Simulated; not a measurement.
# O on a Ti(111) slab cut from the Fm-3m phase: an adsorbate moved over the surface, part 2 of 2

A grid of calculations on O on a Ti(111) slab cut from the Fm-3m phase (3 atoms of substrate and one adsorbate in a 1 × 1 cell), to see where the energy is lowest and how it rises around there.

DFT PBE, scalar-relativistic, plane waves, PAW. The steps go on from the part before.

### 10 Point (1/6, 2/6) of the map's two axes

input.yaml

```yaml
crystal:
  lattice:
    - [2.9075446938, 0.0, 0.0]
    - [-1.4537723469, 2.5180075675, 0.0]
    - [0.0, 0.0, 19.9935259089]
  atoms:
    - { symbol: Ti, position: [0.6666666667, 0.3333333333, 0.2000647619] }
    - { symbol: Ti, position: [0.3333333333, 0.6666666667, 0.3124429307] }
    - { symbol: Ti, position: [0.0, 0.0, 0.4248138096] }
    - { symbol: O, position: [0.1666666667, 0.3333333333, 0.5048397144] }
basis:
  ecutwfc: 420
kpoints:
  mp_grid: { grid: [9, 9, 1] }
hamiltonian:
  xc: pbe
  pseudopotentials: { kind: paw, paw: { folder: soft_1 } }
scf:
  occupations: { method: gaussian, width: 0.1 }
output:
  forces: true
  eigenvalues: true
relax:
  adjacent_minimum: "off"
  f_tol: 0.025
  max_steps: 16
  constraints: [{ sites: [0, 1, 2] }, { sites: [3], fix: xy }]
efield:
  axis: 3
  dipole_correction: true
  ramp_width: 0.04
```

The run is started by

```console
dft run input.yaml --threads 1 --pin off --max-ram 3072MiB --backend cpu --events-out ev --progress --plain --runs-dir out
```

The log of the run, shortened:

```text
Warning: RAYON_NUM_THREADS=1 ignored (pool sized by the plan → 1); use --threads N
[...]
Pseudopotentials: kind: paw
Pseudopotential: Ti, paw, valence charge 12, recommended cutoff 420 eV (normal), <dir>
Pseudopotential: O, paw, valence charge 6, recommended cutoff 420 eV (normal), <dir>
Functional definition: PBE
[...]
Crystal: 4 atoms, lattice volume = 146.377 Å³
Basis set: ecut = 420 eV, 2839 PW (Γ), exchange–correlation on 40×40×270 points (8 copies of the dense FFT grid, shifted against one another)
Bands: 26, of which v1, the nominal top of the filled ones, is band 21 counted from 1 (20 counted from 0)
Symmetry: 2 space group operations
Space group: Cm (ITA 8), of the structure as read, at distance tolerance 5.3e-5 Å
k-points: 25 of 81 (time reversal used)
[...]
Dipole field:    D = -0.156066 V/Å  (p = -0.126247 e·Å, saw-weighted, corrected)
Work function:   Φ+ = 7.6928 eV   Φ− = 4.5725 eV
Levels:          The Fermi level and band energies are counted from a zero that moves with the ramp; work functions are not
[...]
--- Forces (eV/Å), atoms counted from 1 ---
  atom   1  Ti     0.00000000    -0.00483251     0.11770002
  atom   2  Ti     0.00000000     0.30520501    -1.24254329
  atom   3  Ti     0.00000000    -2.23034756     1.12518604
  atom   4  O      0.00000000     1.92995692    -0.00032507
[...]
--- Band table (eV; the first three rows and the last of 25) ---
[... band rows left out ...]
[...]
--- Relaxed structure (5 steps of the walk, 5 accepted, 0 SCFs on fresh bases) ---
  F+E_penalty+E_count = -8065.34067721 eV   max|allowed force component| = 3.251e-4 eV/Å
  atoms:
    - { symbol: Ti, position: [0.66666666665, 0.3333333333, 0.20006476190000003] }
    - { symbol: Ti, position: [0.33333333335, 0.6666666667, 0.3124429307] }
    - { symbol: Ti, position: [0.0, 0.0, 0.42481380960000004] }
    - { symbol: O, position: [0.16666666665, 0.3333333333, 0.49506554101141415] }
```

Wall time 46 s (1 thread of Arm Neoverse V2, shared host); peak memory 0.38 GiB.

Step by step:

| step | energy from step 1 (eV/cell) | largest force component (eV/Å) |
| --- | --- | --- |
| 1 | 0.0000 | 4.3172 |
| 2 | -0.4169 | 1.9980 |
| 3 | -0.4865 | 0.3839 |
| 4 | -0.4888 | 0.0014 |
| 5 | -0.4888 | 0.0003 |

Step 1 is the start.

From the log: work function 7.69 eV (top face), 4.57 eV (bottom face); dipole along +c -0.126 e·Å per cell.

### 11 Point (2/6, 1/6) of the map's two axes

Edit input.yaml of step 10 so:

```diff
@@ -9,3 +9,3 @@
     - { symbol: Ti, position: [0.0, 0.0, 0.4248138096] }
-    - { symbol: O, position: [0.1666666667, 0.3333333333, 0.5048397144] }
+    - { symbol: O, position: [0.3333333333, 0.1666666667, 0.5048397144] }
 basis:
```

The run is started by

```console
dft run input.yaml --threads 1 --pin off --max-ram 3072MiB --backend cpu --events-out ev --progress --plain --runs-dir out
```

The log of the run, shortened:

```text
Warning: RAYON_NUM_THREADS=1 ignored (pool sized by the plan → 1); use --threads N
[...]
[... 4 set-up lines as earlier in the session ...]
[...]
Crystal: 4 atoms, lattice volume = 146.377 Å³
Basis set: ecut = 420 eV, 2839 PW (Γ), exchange–correlation on 40×40×270 points (8 copies of the dense FFT grid, shifted against one another)
Bands: 26, of which v1, the nominal top of the filled ones, is band 21 counted from 1 (20 counted from 0)
[... 2 set-up lines as earlier in the session ...]
k-points: 25 of 81 (time reversal used)
[...]
Dipole field:    D = -0.164260 V/Å  (p = -0.132875 e·Å, saw-weighted, corrected)
Work function:   Φ+ = 7.8500 eV   Φ− = 4.5659 eV
Levels:          The Fermi level and band energies are counted from a zero that moves with the ramp; work functions are not
[...]
--- Forces (eV/Å), atoms counted from 1 ---
  atom   1  Ti    -0.06379477    -0.03683193     0.06212117
  atom   2  Ti     0.07775013     0.04488906    -1.11782244
  atom   3  Ti    -1.74391035    -1.00684711     1.06006373
  atom   4  O      1.73000533     0.99881904    -0.00433104
[...]
--- Band table (eV; the first three rows and the last of 25) ---
[... band rows left out ...]
[...]
--- Relaxed structure (5 steps of the walk, 5 accepted, 0 SCFs on fresh bases) ---
  F+E_penalty+E_count = -8065.36941913 eV   max|allowed force component| = 4.331e-3 eV/Å
  atoms:
    - { symbol: Ti, position: [0.6666666666999999, 0.33333333335, 0.2000647619] }
    - { symbol: Ti, position: [0.33333333330000003, 0.66666666665, 0.31244293069999995] }
    - { symbol: Ti, position: [0.0, 0.0, 0.4248138096] }
    - { symbol: O, position: [0.3333333333, 0.16666666665, 0.4949797742756502] }
```

Wall time 47 s (1 thread of Arm Neoverse V2, shared host); peak memory 0.38 GiB.

Step by step:

| step | energy from step 1 (eV/cell) | largest force component (eV/Å) |
| --- | --- | --- |
| 1 | 0.0000 | 4.4107 |
| 2 | -0.4340 | 2.0100 |
| 3 | -0.4956 | 0.8371 |
| 4 | -0.5052 | 0.0003 |
| 5 | -0.5053 | 0.0043 |

Step 1 is the start.

Read from this run: work function 7.85 eV (top face), 4.57 eV (bottom face); dipole along +c -0.133 e·Å per cell.

### 12 Grid point (1/6, 4/6) of the map's two axes

Edit input.yaml of step 11 so:

```diff
@@ -9,3 +9,3 @@
     - { symbol: Ti, position: [0.0, 0.0, 0.4248138096] }
-    - { symbol: O, position: [0.3333333333, 0.1666666667, 0.5048397144] }
+    - { symbol: O, position: [0.1666666667, 0.6666666667, 0.4938361525] }
 basis:
```

The run is started by

```console
dft run input.yaml --threads 1 --pin off --max-ram 3072MiB --backend cpu --events-out ev --progress --plain --runs-dir out
```

The log of the run, shortened:

```text
[...]
relax step   5: F+E_penalty+E_count = -8066.42862827 eV  Δ(F+E_penalty+E_count) = -2.826e-6 eV  max|allowed force component| = 7.889e-3 eV/Å  Δτ_max = 0.0000 Å  (4 SCF iters, accepted)
SCF converged after 4 iterations
Free energy (F): -8066.428628 eV
[...]
E sigma→0 (E₀):  -8066.410145 eV
Entropy (-TS):   -0.036967 eV (-9.242 meV/atom)
Fermi energy:    1.792073 eV
Dipole field:    D = -0.093254 V/Å  (p = -0.075436 e·Å, saw-weighted, corrected)
Work function:   Φ+ = 6.4171 eV   Φ− = 4.5526 eV
Levels:          The Fermi level and band energies are counted from a zero that moves with the ramp; work functions are not
[...]
--- Forces (eV/Å), atoms counted from 1 ---
  atom   1  Ti     0.00709663    -0.00411271     0.09248003
  atom   2  Ti     0.17678968    -0.15062966    -1.34677159
  atom   3  Ti    -2.08780506     1.59174272     1.24645872
  atom   4  O      1.90391098    -1.43699631     0.00788874
[...]
--- Band table (eV; the first three rows and the last of 41) ---
  k-point 0: bands = ["-55.1844", "-55.0364", "-54.6265", "-31.7361", "-31.4191", "-31.2647", "-31.1472", "-31.0305", "-31.0061", "-30.7977", "-30.6175", "-30.5976", "-16.8134", "-4.0237", "-3.3017", "-2.5207", "-1.7994", "-1.6363", "0.7835", "1.8003", "2.4654", "2.5429", "2.5652", [...]
--- Relaxed structure (5 steps of the walk, 5 accepted, 0 SCFs on fresh bases) ---
  F+E_penalty+E_count = -8066.42862827 eV   max|allowed force component| = 7.889e-3 eV/Å
  atoms:
    - { symbol: Ti, position: [0.6666666667000001, 0.3333333333, 0.20006476190000003] }
    - { symbol: Ti, position: [0.3333333333, 0.6666666667, 0.3124429307] }
    - { symbol: Ti, position: [0.0, 0.0, 0.42481380960000004] }
    - { symbol: O, position: [0.1666666667, 0.6666666667, 0.4802003909394189] }
```

Wall time 71 s (1 thread of Arm Neoverse V2, shared host); peak memory 0.42 GiB.

Over 5 steps the energy fell by 0.666 eV, and no atom moved more than 0.27 Å.

Read from this run: work function 6.42 eV (top face), 4.55 eV (bottom face); dipole along +c -0.075 e·Å per cell.

### 13 The run at (3/6, 2/6) of the map's two axes

Edit input.yaml of step 12 so:

```diff
@@ -9,3 +9,3 @@
     - { symbol: Ti, position: [0.0, 0.0, 0.4248138096] }
-    - { symbol: O, position: [0.1666666667, 0.6666666667, 0.4938361525] }
+    - { symbol: O, position: [0.5, 0.3333333333, 0.4938361525] }
 basis:
```

The run is started by

```console
dft run input.yaml --threads 1 --pin off --max-ram 3072MiB --backend cpu --events-out ev --progress --plain --runs-dir out
```

The log of the run, shortened:

```text
[...]
relax step   5: F+E_penalty+E_count = -8066.54156567 eV  Δ(F+E_penalty+E_count) = -5.409e-7 eV  max|allowed force component| = 9.463e-3 eV/Å  Δτ_max = 0.0000 Å  (2 SCF iters, accepted)
SCF converged after 2 iterations
Free energy (F): -8066.541566 eV
[...]
E sigma→0 (E₀):  -8066.525267 eV
Entropy (-TS):   -0.032597 eV (-8.149 meV/atom)
Fermi energy:    1.694609 eV
Dipole field:    D = -0.103563 V/Å  (p = -0.083775 e·Å, saw-weighted, corrected)
Work function:   Φ+ = 6.6121 eV   Φ− = 4.5414 eV
Levels:          The Fermi level and band energies are counted from a zero that moves with the ramp; work functions are not
[...]
--- Forces (eV/Å), atoms counted from 1 ---
  atom   1  Ti    -0.04845482    -0.02926958     0.03712184
  atom   2  Ti     0.07623712    -0.09126151    -1.16653904
  atom   3  Ti    -2.25275562    -1.55645900     1.13882507
  atom   4  O      2.22489343     1.67693544    -0.00946325
[...]
--- Band table (eV; the first three rows and the last of 41) ---
  k-point 0: bands = ["-55.1573", "-55.1288", "-54.6521", "-31.6918", "-31.4797", "-31.2478", "-31.1297", "-31.1214", "-31.1033", "-30.8106", "-30.6499", "-30.6421", "-16.6913", "-3.9624", "-3.3056", "-2.4418", "-1.7773", "-1.5796", "0.7558", "1.7003", "2.4212", "2.4566", "2.4776", [...]
--- Relaxed structure (5 steps of the walk, 5 accepted, 0 SCFs on fresh bases) ---
  F+E_penalty+E_count = -8066.54156567 eV   max|allowed force component| = 9.463e-3 eV/Å
  atoms:
    - { symbol: Ti, position: [0.6666666667000001, 0.3333333333, 0.20006476190000003] }
    - { symbol: Ti, position: [0.3333333333, 0.6666666667, 0.3124429307] }
    - { symbol: Ti, position: [0.0, 0.0, 0.42481380960000004] }
    - { symbol: O, position: [0.5, 0.3333333333, 0.48010043918743334] }
```

Run time: 72 s. Hardware: 1 thread of Arm Neoverse V2, shared host; peak memory 0.42 GiB.

Over 5 steps the energy fell by 0.690 eV, and no atom moved more than 0.27 Å.

This gives work function 6.61 eV (top face), 4.54 eV (bottom face); dipole along +c -0.084 e·Å per cell.

### 14 All points together

10 points were computed, 26 more follow by symmetry. Energies in eV, from the lowest computed point:

```tsv
position of O4 along the second surface vector, from above Ti3 ↓, position of O4 along the first surface vector, from above Ti3 →	0/6	1/6	2/6	3/6	4/6	5/6
5/6	2.40	1.88	0.79	0.79	1.88	2.40
4/6	1.59	0.79	0.20	0.79	1.59	1.85
3/6	0.59	0.79	0.79	0.59	0.68	0.68
2/6	1.59	1.88	1.59	0.68	0.00	0.68
1/6	2.40	2.40	1.85	0.68	0.68	1.85
0/6	2.68	2.40	1.59	0.59	1.59	2.40
```

The height above the surface (Å) at each point:

| position of O4 along the second surface vector, from above Ti3 ↓, position of O4 along the first surface vector, from above Ti3 → | 0/6 | 1/6 | 2/6 | 3/6 | 4/6 | 5/6 |
| --- | --- | --- | --- | --- | --- | --- |
| 5/6 | 1.54 | 1.40 | 1.11 | 1.11 | 1.40 | 1.54 |
| 4/6 | 1.33 | 1.11 | 0.90 | 1.11 | 1.33 | 1.40 |
| 3/6 | 1.08 | 1.11 | 1.11 | 1.08 | 1.11 | 1.11 |
| 2/6 | 1.33 | 1.40 | 1.33 | 1.11 | 0.91 | 1.11 |
| 1/6 | 1.54 | 1.54 | 1.40 | 1.11 | 1.11 | 1.40 |
| 0/6 | 1.60 | 1.54 | 1.33 | 1.08 | 1.33 | 1.54 |

Energy (eV) at eleven even steps along the easiest path on the interpolated surface, from (4/6, 2/6) of the map's two axes: 0.00, 0.07, 0.23, 0.39, 0.52, 0.59, 0.61, 0.57, 0.45, 0.28, 0.20.

### 15 What came out

What follows sums up all 2 parts.

| quantity | value |
| --- | --- |
| lowest point | a threefold hollow over a third-layer Ti atom, (4/6, 2/6) of the map's two axes |
| highest computed point | (0/6, 0/6) of the map's two axes, 2.68 eV above the lowest |
| height above the surface (Å) | 0.90 at (2/6, 4/6) of the map's two axes to 1.60 at (0/6, 0/6) of the map's two axes; 0.91 at the lowest point |
| time for all points | 8.4 min on 1 thread, shared host |
| step 5, run with mp_grid.grid [6, 6, 1], preconditioner ldos, ecutwfc left out (against step 4) | -1.2 meV/atom |
| step 8, run with ecutrho_ratio 8, preconditioner ldos (against step 7) | 0.0 meV/atom |

The lowest computed point is at a threefold hollow over a third-layer Ti atom, (4/6, 2/6) of the map's two axes. There is a further well near a threefold hollow over a second-layer Ti atom, (2/6, 4/6) of the map's two axes (0.20 eV above the lowest at that grid point). The highest computed point, the top site over a surface Ti atom, (0/6, 0/6) of the map's two axes, lies 2.68 eV above the lowest. On the interpolated surface the easiest way out of the lowest well to the well at a threefold hollow over a second-layer Ti atom, (2/6, 4/6) of the map's two axes passes a barrier of about 0.61 eV. The runs have no spin polarisation, so an open-shell adsorbate far from the surface lies too high. The runs have no spin polarisation; a magnetic state may lie lower. The final runs have no spin polarisation, so no magnetic state was tried and one may lie lower.
